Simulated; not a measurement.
**C₂H₄F₂Si: one molecule under many settings**

How do the results and run time of C₂H₄F₂Si respond when the settings are drawn wide?

Method: the settings change from run to run; program: unnamed code, Gaussian basis.

## Step 1: The relaxed structure

An earlier PBE0-D4 in a triple-zeta def2 set relaxation fixed the geometry.

SMILES `FC1(F)C[SiH2]1`, 9 atoms, charge 0, spin multiplicity 1.

Atoms are counted from 1 here; the program's logs count them from 0.

Bond lengths: F1–C2 1.351 Å, C2–F3 1.351 Å, C2–C4 1.512 Å, C2–Si5 1.870 Å, C4–Si5 1.877 Å, C4–H6 1.086 Å, C4–H7 1.086 Å, Si5–H8 1.477 Å, Si5–H9 1.477 Å. Angles: F1–C2–F3 108.7°, F1–C2–C4 115.4°, F1–C2–Si5 122.2°, F3–C2–C4 115.4°, F3–C2–Si5 122.2°, C4–C2–Si5 66.5°, C2–C4–Si5 65.9°, C2–C4–H6 115.0°, C2–C4–H7 115.1°, Si5–C4–H6 119.0°, Si5–C4–H7 119.1°, H6–C4–H7 114.0°, C2–Si5–C4 47.6°, C2–Si5–H8 119.2°, C2–Si5–H9 119.3°, C4–Si5–H8 118.5°, C4–Si5–H9 118.5°, H8–Si5–H9 116.3°.

## Step 2: PBE0-DH/def2-mTZVP

Set apart from the defaults: finite nuclei.

The input, in.yaml:

```yaml
crystal:
  periodic: [false, false, false]
  atoms:
    - {symbol: F, position_ang: [1.961034, -0.499267, 0.163934]}
    - {symbol: C, position_ang: [0.698601, -0.510359, -0.316526]}
    - {symbol: F, position_ang: [0.666046, -1.268570, -1.433987]}
    - {symbol: C, position_ang: [0.036396, 0.843709, -0.431968]}
    - {symbol: Si, position_ang: [-0.791784, -0.311081, 0.794687]}
    - {symbol: H, position_ang: [0.624557, 1.676500, -0.057582]}
    - {symbol: H, position_ang: [-0.449070, 1.038582, -1.383795]}
    - {symbol: H, position_ang: [-2.067776, -0.947551, 0.411232]}
    - {symbol: H, position_ang: [-0.589304, -0.068163, 2.237005]}
basis:
  gaussian: {orbitals: def2-mTZVP, nuclear_model: gaussian}
hamiltonian: {xc: {name: PBE0-DH}}
output: {forces: true}
```

The run is started by

```
$ dft run in.yaml --threads 2 --pin off --events-out ev --progress --plain --max-ram 4352MiB
```

What it wrote, cut to the lines that bear on the results:

```text
Functional definition: PBE0-DH
  name "PBE0-DH"
  cite "Brémond & Adamo, J. Chem. Phys. 135, 024106 (2011) doi:10.1063/1.3604569"
  cite "Perdew, Burke & Ernzerhof, Phys. Rev. Lett. 77, 3865 (1996) doi:10.1103/PhysRevLett.77.3865"
[...]
972 factors; integrals over basis functions are off by at most 1.0e-3 eV
[...]
mean field -15436.24157206 eV, -567.2714147128 hartree, gradient 5.6e-6 eV, S^2 0.000000; 0 other end points of the search recorded, 0 dependent functions left out
9 core orbitals not correlated: weight in the atoms' cores, before any rotation towards them, 1.000 or more for the frozen orbitals, at most 0.000 for the correlated occupied ones
reference -15436.24159049 eV, -567.2714153900 hartree; 15, 15 occupied and 86, 86 virtual orbitals, 972 factors
second order -24.81959494 eV of doubles, -0.00000000 eV of singles
[...]
Total energy: -15439.34403985 eV, -567.3854283014 hartree
Atom 0 at     1.961034    -0.499267     0.163934 Å, force    -0.043893    -0.014991    -0.022823 eV/Å
Atom 1 at     0.698601    -0.510359    -0.316526 Å, force    -0.044940     0.146024    -0.033048 eV/Å
Atom 2 at     0.666046    -1.268570    -1.433987 Å, force     0.012839     0.017772     0.045529 eV/Å
Atom 3 at     0.036396     0.843709    -0.431968 Å, force     0.059087    -0.036118    -0.030116 eV/Å
Atom 4 at    -0.791784    -0.311081     0.794687 Å, force    -0.068761     0.010740     0.050545 eV/Å
Atom 5 at     0.624557     1.676500    -0.057582 Å, force    -0.055716    -0.094148    -0.050257 eV/Å
Atom 6 at    -0.449070     1.038582    -1.383795 Å, force     0.064742    -0.022616     0.098968 eV/Å
Atom 7 at    -2.067776    -0.947551     0.411232 Å, force     0.078871     0.020874     0.020738 eV/Å
Atom 8 at    -0.589304    -0.068163     2.237005 Å, force    -0.002227    -0.027538    -0.079536 eV/Å
Dipole moment:    -0.436988     0.264697     0.226639 e Å
```

Wall time 7 s (2 threads of Arm Neoverse V2, shared host); peak memory 0.25 GiB.

Largest force 0.156 eV/Å, dipole 2.68 D.

## Step 3: PBE0-DH/aug-cc-pVDZ

Changes to in.yaml since step 2:

```diff
@@ -13,3 +13,3 @@
 basis:
-  gaussian: {orbitals: def2-mTZVP, nuclear_model: gaussian}
+  gaussian: {orbitals: aug-cc-pVDZ}
 hamiltonian: {xc: {name: PBE0-DH}}
```

The command is unchanged.

What it wrote, cut to the lines that bear on the results:

```text
Functional definition: PBE0-DH
  name "PBE0-DH"
  cite "Brémond & Adamo, J. Chem. Phys. 135, 024106 (2011) doi:10.1063/1.3604569"
  cite "Perdew, Burke & Ernzerhof, Phys. Rev. Lett. 77, 3865 (1996) doi:10.1103/PhysRevLett.77.3865"
[...]
1510 factors; integrals over basis functions are off by at most 5.8e-4 eV
[...]
mean field -15434.28039338 eV, -567.1993427258 hartree, gradient 7.0e-6 eV, S^2 0.000000; 0 other end points of the search recorded, 0 dependent functions left out
9 core orbitals not correlated: weight in the atoms' cores, before any rotation towards them, 1.000 or more for the frozen orbitals, at most 0.000 for the correlated occupied ones
reference -15434.28042763 eV, -567.1993439844 hartree; 15, 15 occupied and 131, 131 virtual orbitals, 1510 factors
second order -26.41858885 eV of doubles, -0.00000000 eV of singles
[...]
Total energy: -15437.58275124 eV, -567.3207021385 hartree
Atom 0 at     1.961034    -0.499267     0.163934 Å, force     0.199857    -0.011159     0.067793 eV/Å
Atom 1 at     0.698601    -0.510359    -0.316526 Å, force    -0.126783     0.193005     0.010741 eV/Å
Atom 2 at     0.666046    -1.268570    -1.433987 Å, force     0.007645    -0.126239    -0.170909 eV/Å
Atom 3 at     0.036396     0.843709    -0.431968 Å, force     0.151477     0.020043    -0.132105 eV/Å
Atom 4 at    -0.791784    -0.311081     0.794687 Å, force    -0.217171    -0.135732     0.241274 eV/Å
Atom 5 at     0.624557     1.676500    -0.057582 Å, force     0.078482     0.088109     0.058120 eV/Å
Atom 6 at    -0.449070     1.038582    -1.383795 Å, force    -0.062483     0.004329    -0.115661 eV/Å
Atom 7 at    -2.067776    -0.947551     0.411232 Å, force    -0.062528    -0.044064    -0.037623 eV/Å
Atom 8 at    -0.589304    -0.068163     2.237005 Å, force     0.031503     0.011709     0.078370 eV/Å
Dipole moment:    -0.425363     0.262047     0.218489 e Å
```

It took 16 s on 2 threads of Arm Neoverse V2, shared host; peak memory 0.57 GiB.

Largest force 0.352 eV/Å, dipole 2.62 D.

## Step 4: revPBE0/STO-3G

This run has charge +1, multiplicity 2, atoms shaken by 0.08 Å, finite nuclei.

The input, in.yaml:

```yaml
crystal:
  periodic: [false, false, false]
  atoms:
    - {symbol: F, position_ang: [2.003707, -0.426069, 0.251717]}
    - {symbol: C, position_ang: [0.720519, -0.608407, -0.362537]}
    - {symbol: F, position_ang: [0.647903, -1.317508, -1.444022]}
    - {symbol: C, position_ang: [-0.082939, 0.876445, -0.457612]}
    - {symbol: Si, position_ang: [-0.743806, -0.344795, 0.862196]}
    - {symbol: H, position_ang: [0.708795, 1.520405, 0.050404]}
    - {symbol: H, position_ang: [-0.483521, 0.976283, -1.328040]}
    - {symbol: H, position_ang: [-2.001326, -0.990294, 0.455105]}
    - {symbol: H, position_ang: [-0.602249, -0.099907, 2.229678]}
basis:
  gaussian: {orbitals: STO-3G, nuclear_model: gaussian}
total_charge: 1
magnetization: {spin_polarized: true, initial_magnetization: 1}
hamiltonian: {xc: {name: revPBE0}}
```

Same command.

What it wrote, cut to the lines that bear on the results:

```text
Functional definition: revPBE0
  name "revPBE0"
  cite "Zhang & Yang, Phys. Rev. Lett. 80, 890 (1998) doi:10.1103/PhysRevLett.80.890"
  cite "Adamo & Barone, J. Chem. Phys. 110, 6158 (1999) doi:10.1063/1.478522"
  cite "Perdew, Burke & Ernzerhof, Phys. Rev. Lett. 77, 3865 (1996) doi:10.1103/PhysRevLett.77.3865"
[...]
440 factors; integrals over basis functions are off by at most 3.0e-5 eV
[...]
mean field -15242.38031691 eV, -560.1471449900 hartree, gradient 3.7e-5 eV, S^2 0.751188; 0 other end points of the search recorded, 0 dependent functions left out
reference -15242.38033392 eV, -560.1471456152 hartree; 24, 23 occupied and 9, 10 virtual orbitals, 440 factors
Total energy: -15242.38033392 eV, -560.1471456152 hartree
```

It took 1.1 s on 2 threads of Arm Neoverse V2, shared host.

⟨S²⟩ 0.751.

## Step 5: B3LYP5/cc-pVTZ

This run has unrestricted orbitals, a point charge of -1.00 e beside it, relativity set to scalar.

The input, in.yaml:

```yaml
crystal:
  periodic: [false, false, false]
  atoms:
    - {symbol: F, position_ang: [1.961034, -0.499267, 0.163934]}
    - {symbol: C, position_ang: [0.698601, -0.510359, -0.316526]}
    - {symbol: F, position_ang: [0.666046, -1.268570, -1.433987]}
    - {symbol: C, position_ang: [0.036396, 0.843709, -0.431968]}
    - {symbol: Si, position_ang: [-0.791784, -0.311081, 0.794687]}
    - {symbol: H, position_ang: [0.624557, 1.676500, -0.057582]}
    - {symbol: H, position_ang: [-0.449070, 1.038582, -1.383795]}
    - {symbol: H, position_ang: [-2.067776, -0.947551, 0.411232]}
    - {symbol: H, position_ang: [-0.589304, -0.068163, 2.237005]}
basis:
  gaussian: {orbitals: cc-pVTZ, point_charges: [{charge: -1.00, position_ang: [6.366, 0.325, 0.541]}]}
magnetization: {spin_polarized: true, initial_magnetization: 0}
hamiltonian: {xc: {name: B3LYP5}, pseudopotentials: {relativity: scalar}}
```

The command is unchanged.

What it wrote, cut to the lines that bear on the results:

```text
Functional definition: B3LYP5
  name "B3LYP5"
  cite "Stephens, Devlin, Chabalowski & Frisch, J. Phys. Chem. 98, 11623 (1994) doi:10.1021/j100096a001"
  cite "Becke, Phys. Rev. A 38, 3098 (1988) doi:10.1103/PhysRevA.38.3098"
  cite "Lee, Yang & Parr, Phys. Rev. B 37, 785 (1988) doi:10.1103/PhysRevB.37.785"
  cite "Vosko, Wilk & Nusair, Can. J. Phys. 58, 1200 (1980) doi:10.1139/p80-159"
[...]
1144 factors; their error is unknown
[...]
mean field -15467.54717833 eV, -568.4218745235 hartree, gradient 4.2e-5 eV, S^2 0.000000; 0 other end points of the search recorded, 0 dependent functions left out
reference -15467.54740124 eV, -568.4218827155 hartree; 24, 24 occupied and 186, 186 virtual orbitals, 1144 factors
Total energy: -15467.54740124 eV, -568.4218827155 hartree
Relativity: scalar
```

Run time: 7.5 s. Hardware: 2 threads of Arm Neoverse V2, shared host; peak memory 0.58 GiB.

⟨S²⟩ 0.000.

## Step 6: BLYP/6-31G*

Options: charge -1, multiplicity 2, D4 dispersion, relativity set to none, the search for lower states set to full.

Changes to in.yaml since step 5:

```diff
@@ -13,4 +13,7 @@
 basis:
-  gaussian: {orbitals: cc-pVTZ, point_charges: [{charge: -1.00, position_ang: [6.366, 0.325, 0.541]}]}
-magnetization: {spin_polarized: true, initial_magnetization: 0}
-hamiltonian: {xc: {name: B3LYP5}, pseudopotentials: {relativity: scalar}}
+  gaussian: {orbitals: "6-31G*"}
+total_charge: -1
+magnetization: {spin_polarized: true, initial_magnetization: 1}
+hamiltonian: {xc: {name: BLYP}, dispersion: d4, pseudopotentials: {relativity: none}}
+scf: {lower_state_search: full}
+output: {forces: true}
```

Launched as before.

What it wrote, cut to the lines that bear on the results:

```text
Functional definition: BLYP
  name "BLYP"
  cite "Becke, Phys. Rev. A 38, 3098 (1988) doi:10.1103/PhysRevA.38.3098"
  cite "Lee, Yang & Parr, Phys. Rev. B 37, 785 (1988) doi:10.1103/PhysRevB.37.785"
[...]
964 factors; their error is unknown
[...]
mean field -15444.15374636 eV, -567.5621817552 hartree, gradient 2.2e-5 eV, S^2 0.751655; 7 other end points of the search recorded, 0 dependent functions left out
[...]
reference -15444.15404499 eV, -567.5621927296 hartree; 25, 24 occupied and 62, 63 virtual orbitals, 964 factors
Total energy: -15444.60927409 eV, -567.5789220906 hartree
Atom 0 at     1.961034    -0.499267     0.163934 Å, force     2.337553     0.171905     0.520883 eV/Å
Atom 1 at     0.698601    -0.510359    -0.316526 Å, force    -1.116173    -0.046025     0.927768 eV/Å
Atom 2 at     0.666046    -1.268570    -1.433987 Å, force     0.193671    -1.102002    -2.124889 eV/Å
Atom 3 at     0.036396     0.843709    -0.431968 Å, force     0.292864     0.943359    -0.691170 eV/Å
Atom 4 at    -0.791784    -0.311081     0.794687 Å, force    -1.540852    -0.836002     1.650505 eV/Å
Atom 5 at     0.624557     1.676500    -0.057582 Å, force     0.357347     0.575770     0.067831 eV/Å
Atom 6 at    -0.449070     1.038582    -1.383795 Å, force    -0.186905     0.252574    -0.604848 eV/Å
Atom 7 at    -2.067776    -0.947551     0.411232 Å, force    -0.342083    -0.082876    -0.087063 eV/Å
Atom 8 at    -0.589304    -0.068163     2.237005 Å, force     0.004577     0.123298     0.340984 eV/Å
Dipole moment:     0.628985     0.059814    -0.538207 e Å
```

Run time: 8.5 s. Hardware: 2 threads of Arm Neoverse V2, shared host.

Largest force 2.408 eV/Å, ⟨S²⟩ 0.752.

(Continued in part 2 of 2.)
